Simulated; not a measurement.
# CH6FGeN: single points with varied inputs, part 2 of 2

Gaussian basis; the settings change from run to run.

### Step 7. PBEsol/cc-pVDZ

in.yaml

```yaml
crystal:
  periodic: [false, false, false]
  atoms:
    - {symbol: C, position_ang: [-0.858050, 1.183454, -0.175356]}
    - {symbol: Ge, position_ang: [0.061948, -0.490192, -0.462797]}
    - {symbol: N, position_ang: [1.406950, -0.687312, 0.742834]}
    - {symbol: F, position_ang: [-1.156737, -1.736815, -0.243512]}
    - {symbol: H, position_ang: [-1.695913, 1.271830, -0.867003]}
    - {symbol: H, position_ang: [-1.243542, 1.220578, 0.844624]}
    - {symbol: H, position_ang: [-0.176585, 2.021076, -0.327890]}
    - {symbol: H, position_ang: [0.628621, -0.744281, -1.865913]}
    - {symbol: H, position_ang: [1.965822, -1.522462, 0.645919]}
    - {symbol: H, position_ang: [1.150783, -0.566976, 1.712195]}
basis:
  gaussian: {orbitals: cc-pVDZ}
hamiltonian: {xc: {name: PBEsol}}
output: {forces: true}
```

On the command line:

```bash
$ dft run in.yaml --threads 4 --pin off --events-out ev --progress --plain --max-ram 10444MiB
```

The log of the run, cut to the lines that bear on the results:

```text
Functional definition: PBEsol
  name "PBEsol"
  cite "Perdew et al., Phys. Rev. Lett. 100, 136406 (2008) doi:10.1103/PhysRevLett.100.136406"
  cite "Perdew, Burke & Ernzerhof, Phys. Rev. Lett. 77, 3865 (1996) doi:10.1103/PhysRevLett.77.3865"
  parent pbesol
[...]
1237 factors; their error is unknown
[...]
mean field -61786.53987663 eV, -2270.6134600450 hartree, gradient 4.6e-5 eV, S^2 0.000000; 0 other end points of the search recorded, 0 dependent functions left out
[...]
reference -61786.53991276 eV, -2270.6134613730 hartree; 30, 30 occupied and 69, 69 virtual orbitals, 1237 factors
Total energy: -61786.53991276 eV, -2270.6134613730 hartree
Atom 0 at    -0.858050     1.183454    -0.175356 Å, force     0.298195    -0.417198    -0.069592 eV/Å
Atom 1 at     0.061948    -0.490192    -0.462797 Å, force     0.160653     0.360565    -0.012676 eV/Å
Atom 2 at     1.406950    -0.687312     0.742834 Å, force     0.078789     0.663740    -0.544559 eV/Å
Atom 3 at    -1.156737    -1.736815    -0.243512 Å, force    -0.521257    -0.521098     0.084597 eV/Å
Atom 4 at    -1.695913     1.271830    -0.867003 Å, force    -0.491145     0.033390    -0.417109 eV/Å
Atom 5 at    -1.243542     1.220578     0.844624 Å, force    -0.219079     0.007275     0.602709 eV/Å
Atom 6 at    -0.176585     2.021076    -0.327890 Å, force     0.407800     0.491592    -0.096728 eV/Å
Atom 7 at     0.628621    -0.744281    -1.865913 Å, force     0.139709    -0.001267    -0.212895 eV/Å
Atom 8 at     1.965822    -1.522462     0.645919 Å, force     0.400327    -0.693981    -0.090610 eV/Å
Atom 9 at     1.150783    -0.566976     1.712195 Å, force    -0.253991     0.076982     0.756862 eV/Å
Dipole moment:     0.220283     0.256984     0.151210 e Å
```

It took 1 s on 4 threads of Arm Neoverse V1, shared host.

Largest force 0.862 eV/Å, dipole 1.78 D.

### Step 8. SVWN5/def2-TZVPP

Options: a grid of angular degree 11, the search for lower states set to full.

in.yaml: that of step 7 with these lines changed.

```diff
@@ -14,4 +14,5 @@
 basis:
-  gaussian: {orbitals: cc-pVDZ}
-hamiltonian: {xc: {name: PBEsol}}
+  gaussian: {orbitals: def2-TZVPP, final_grid: {core_spheres: 5, valence_spheres: 4, degree: 11}}
+hamiltonian: {xc: {name: SVWN5}}
+scf: {lower_state_search: full}
 output: {forces: true}
```

The command is unchanged.

The log of the run, cut to the lines that bear on the results:

```text
Functional definition: SVWN5
  name "SVWN5"
  cite "Dirac, Proc. Camb. Phil. Soc. 26, 376 (1930) doi:10.1017/S0305004100016108"
  cite "Slater, Phys. Rev. 81, 385 (1951) doi:10.1103/PhysRev.81.385"
  cite "Vosko, Wilk & Nusair, Can. J. Phys. 58, 1200 (1980) doi:10.1139/p80-159"
[...]
1203 factors; their error is unknown
[...]
mean field -61738.34799996 eV, -2268.8424412431 hartree, gradient 3.4e-5 eV, S^2 0.000000; 0 other end points of the search recorded, 0 dependent functions left out
[...]
reference -61738.34801746 eV, -2268.8424418865 hartree; 30, 30 occupied and 195, 195 virtual orbitals, 1203 factors
Total energy: -61738.34801746 eV, -2268.8424418865 hartree
Atom 0 at    -0.858050     1.183454    -0.175356 Å, force     0.220801    -0.283490     0.036010 eV/Å
Atom 1 at     0.061948    -0.490192    -0.462797 Å, force     0.064966     0.347200     0.067475 eV/Å
Atom 2 at     1.406950    -0.687312     0.742834 Å, force    -0.187005     0.277584    -0.464566 eV/Å
Atom 3 at    -1.156737    -1.736815    -0.243512 Å, force     0.001884    -0.082428     0.081963 eV/Å
Atom 4 at    -1.695913     1.271830    -0.867003 Å, force    -0.204384    -0.035552    -0.238472 eV/Å
Atom 5 at    -1.243542     1.220578     0.844624 Å, force    -0.090713    -0.034068     0.286710 eV/Å
Atom 6 at    -0.176585     2.021076    -0.327890 Å, force     0.204279     0.061778    -0.092367 eV/Å
Atom 7 at     0.628621    -0.744281    -1.865913 Å, force     0.016569     0.018777    -0.036770 eV/Å
Atom 8 at     1.965822    -1.522462     0.645919 Å, force     0.116143    -0.313043    -0.067171 eV/Å
Atom 9 at     1.150783    -0.566976     1.712195 Å, force    -0.142540     0.043242     0.427187 eV/Å
Dipole moment:     0.218395     0.279737     0.116794 e Å
```

Run time: 1.1 s. Hardware: 4 threads of Arm Neoverse V1, shared host; peak memory 0.25 GiB.

Largest force 0.573 eV/Å, dipole 1.79 D.

### Step 9. wPBEh/6-31G*

Set apart from the defaults: charge -1, multiplicity 2, restricted open-shell orbitals.

in.yaml: that of step 8 with these lines changed.

```diff
@@ -14,5 +14,6 @@
 basis:
-  gaussian: {orbitals: def2-TZVPP, final_grid: {core_spheres: 5, valence_spheres: 4, degree: 11}}
-hamiltonian: {xc: {name: SVWN5}}
-scf: {lower_state_search: full}
+  gaussian: {orbitals: "6-31G*"}
+total_charge: -1
+magnetization: {spin_polarized: false, initial_magnetization: 1}
+hamiltonian: {xc: {name: wPBEh}}
 output: {forces: true}
```

Same command.

The log of the run, cut to the lines that bear on the results:

```text
Functional definition: wPBEh
  name "wPBEh"
  cite "Heyd, Scuseria & Ernzerhof, J. Chem. Phys. 118, 8207 (2003) doi:10.1063/1.1564060"
  cite "Krukau, Vydrov, Izmaylov & Scuseria, J. Chem. Phys. 125, 224106 (2006) doi:10.1063/1.2404663"
  cite "Heyd & Scuseria, J. Chem. Phys. 120, 7274 (2004) doi:10.1063/1.1668634"
  cite "Ernzerhof & Perdew, J. Chem. Phys. 109, 3313 (1998) doi:10.1063/1.476928"
  cite "Perdew, Burke & Ernzerhof, Phys. Rev. Lett. 77, 3865 (1996) doi:10.1103/PhysRevLett.77.3865"
  parent pbe
[...]
905 factors; integrals over basis functions are off by at most 6.3e-4 eV
111 factors; integrals over basis functions are off by at most 2.7e-7 eV
[...]
mean field -61838.05629377 eV, -2272.5066534561 hartree, gradient 9.2e-6 eV, S^2 0.750000; 11 other end points of the search recorded, 0 dependent functions left out
[...]
Atom 0 at    -0.858050     1.183454    -0.175356 Å, force    -0.495647     0.291350    -0.311822 eV/Å
Atom 1 at     0.061948    -0.490192    -0.462797 Å, force     1.053002    -1.016701     1.013794 eV/Å
Atom 2 at     1.406950    -0.687312     0.742834 Å, force     0.920593     1.499654    -0.582788 eV/Å
Atom 3 at    -1.156737    -1.736815    -0.243512 Å, force    -1.106920    -0.377188    -0.403681 eV/Å
Atom 4 at    -1.695913     1.271830    -0.867003 Å, force    -0.317610     0.246295    -0.096610 eV/Å
Atom 5 at    -1.243542     1.220578     0.844624 Å, force     0.102072    -0.026183    -0.013187 eV/Å
Atom 6 at    -0.176585     2.021076    -0.327890 Å, force     0.131855     0.106199     0.006025 eV/Å
Atom 7 at     0.628621    -0.744281    -1.865913 Å, force    -0.250160     0.303948    -0.663854 eV/Å
Atom 8 at     1.965822    -1.522462     0.645919 Å, force     0.586597    -1.248057    -0.369342 eV/Å
Atom 9 at     1.150783    -0.566976     1.712195 Å, force    -0.623782     0.220683     1.421466 eV/Å
Dipole moment:    -0.460771     0.552403    -0.365603 e Å
```

Wall time 12 s (4 threads of Arm Neoverse V1, shared host); peak memory 0.3 GiB.

Largest force 1.854 eV/Å.

### Step 10. BLYP/cc-pVTZ-DK

This run has density fitting with cc-pVTZ-jkfit.

in.yaml: that of step 9 with these lines changed.

```diff
@@ -14,6 +14,4 @@
 basis:
-  gaussian: {orbitals: "6-31G*"}
-total_charge: -1
-magnetization: {spin_polarized: false, initial_magnetization: 1}
-hamiltonian: {xc: {name: wPBEh}}
+  gaussian: {orbitals: cc-pVTZ-DK, fitting: {mean_field: cc-pVTZ-jkfit}}
+hamiltonian: {xc: {name: BLYP}}
 output: {forces: true}
```

Same command.

The log of the run, cut to the lines that bear on the results:

```text
Functional definition: BLYP
  name "BLYP"
  cite "Becke, Phys. Rev. A 38, 3098 (1988) doi:10.1103/PhysRevA.38.3098"
  cite "Lee, Yang & Parr, Phys. Rev. B 37, 785 (1988) doi:10.1103/PhysRevB.37.785"
[...]
624 factors; integrals over basis functions are off by at most 8.4e-1 eV
[...]
mean field -62462.14127731 eV, -2295.4413535810 hartree, gradient 1.3e-5 eV, S^2 0.000000; 0 other end points of the search recorded, 0 dependent functions left out
[...]
reference -62462.14161820 eV, -2295.4413661088 hartree; 30, 30 occupied and 187, 187 virtual orbitals, 624 factors
Total energy: -62462.14161820 eV, -2295.4413661088 hartree
Relativity: scalar
Atom 0 at    -0.858050     1.183454    -0.175356 Å, force    -0.146105     0.306184     0.048266 eV/Å
Atom 1 at     0.061948    -0.490192    -0.462797 Å, force     0.278062     0.268614    -0.487020 eV/Å
Atom 2 at     1.406950    -0.687312     0.742834 Å, force     0.422582     0.216372     0.088170 eV/Å
Atom 3 at    -1.156737    -1.736815    -0.243512 Å, force    -0.632148    -0.651645     0.094843 eV/Å
Atom 4 at    -1.695913     1.271830    -0.867003 Å, force    -0.103508     0.014187    -0.087882 eV/Å
Atom 5 at    -1.243542     1.220578     0.844624 Å, force    -0.049134     0.012921     0.126878 eV/Å
Atom 6 at    -0.176585     2.021076    -0.327890 Å, force     0.077876     0.113559    -0.023392 eV/Å
Atom 7 at     0.628621    -0.744281    -1.865913 Å, force     0.059548    -0.006255    -0.076028 eV/Å
Atom 8 at     1.965822    -1.522462     0.645919 Å, force     0.185029    -0.297496    -0.019850 eV/Å
Atom 9 at     1.150783    -0.566976     1.712195 Å, force    -0.092203     0.023559     0.336015 eV/Å
Dipole moment:     0.211385     0.271521     0.122859 e Å
```

Run time: 1.9 s. Hardware: 4 threads of Arm Neoverse V1, shared host; peak memory 0.28 GiB.

Largest force 0.913 eV/Å, dipole 1.75 D.

### Step 11. All runs side by side

| level | charge | multiplicity | geometry | functions | energy (eV) | time |
| --- | --- | --- | --- | --- | --- | --- |
| r2SCAN0/cc-pVTZ-DK | 0 | 1 | relaxed | 217 | -62455.877 | 4.3 s |
| CAM-B3LYP/cc-pVTZ-DK | 0 | 1 | relaxed, point charge | 217 | -62463.026 | 5.5 s |
| MP2/x2c-TZVPPall | 0 | 1 | relaxed | 225 | -62410.461 | 4.5 s |
| SVWN5/ANO-RCC-VTZP | 0 | 1 | relaxed | 217 | -62332.158 | 2.3 s |
| PBE-QIDH/def2-SVPD | 0 | 1 | shaken | 149 | -61827.057 | 14 s |
| PBEsol/cc-pVDZ | 0 | 1 | relaxed | 99 | -61786.540 | 1 s |
| SVWN5/def2-TZVPP | 0 | 1 | relaxed | 225 | -61738.348 | 1.1 s |
| wPBEh/6-31G* | -1 | 2 | relaxed | 92 | -61838.056 | 12 s |
| BLYP/cc-pVTZ-DK | 0 | 1 | relaxed | 217 | -62462.142 | 1.9 s |

### Step 12. Summary of results

This closing draws on all 2 parts.

```
                                         quantity                     value
                                             runs                         9
                                         quickest       PBEsol/cc-pVDZ, 1 s
                                          slowest  PBE-QIDH/def2-SVPD, 14 s
spread of total energies, same state and geometry                  723.8 eV
                  dipole, same state and geometry            1.75 to 1.79 D
```

Run time spans a factor of 14, from PBEsol/cc-pVDZ to PBE-QIDH/def2-SVPD. The jobs differ in tasks and options as well as level. Total energies at one charge and spin differ by 724 eV between levels, so only differences within one level mean anything. Some of these runs are scalar-relativistic and others not, which shifts the totals of all-electron atoms past neon by eV; core potentials, where a basis has them, take the core out of the total altogether. At the PBE0-D4/def2-TZVP geometry and in the same state, runs without warnings or point charges leave forces up to 0.91 eV/Å (BLYP/cc-pVTZ-DK), against 5.4 eV/Å where the atoms were moved. At that geometry and state the dipole changes by 2 % between the lowest and highest value.
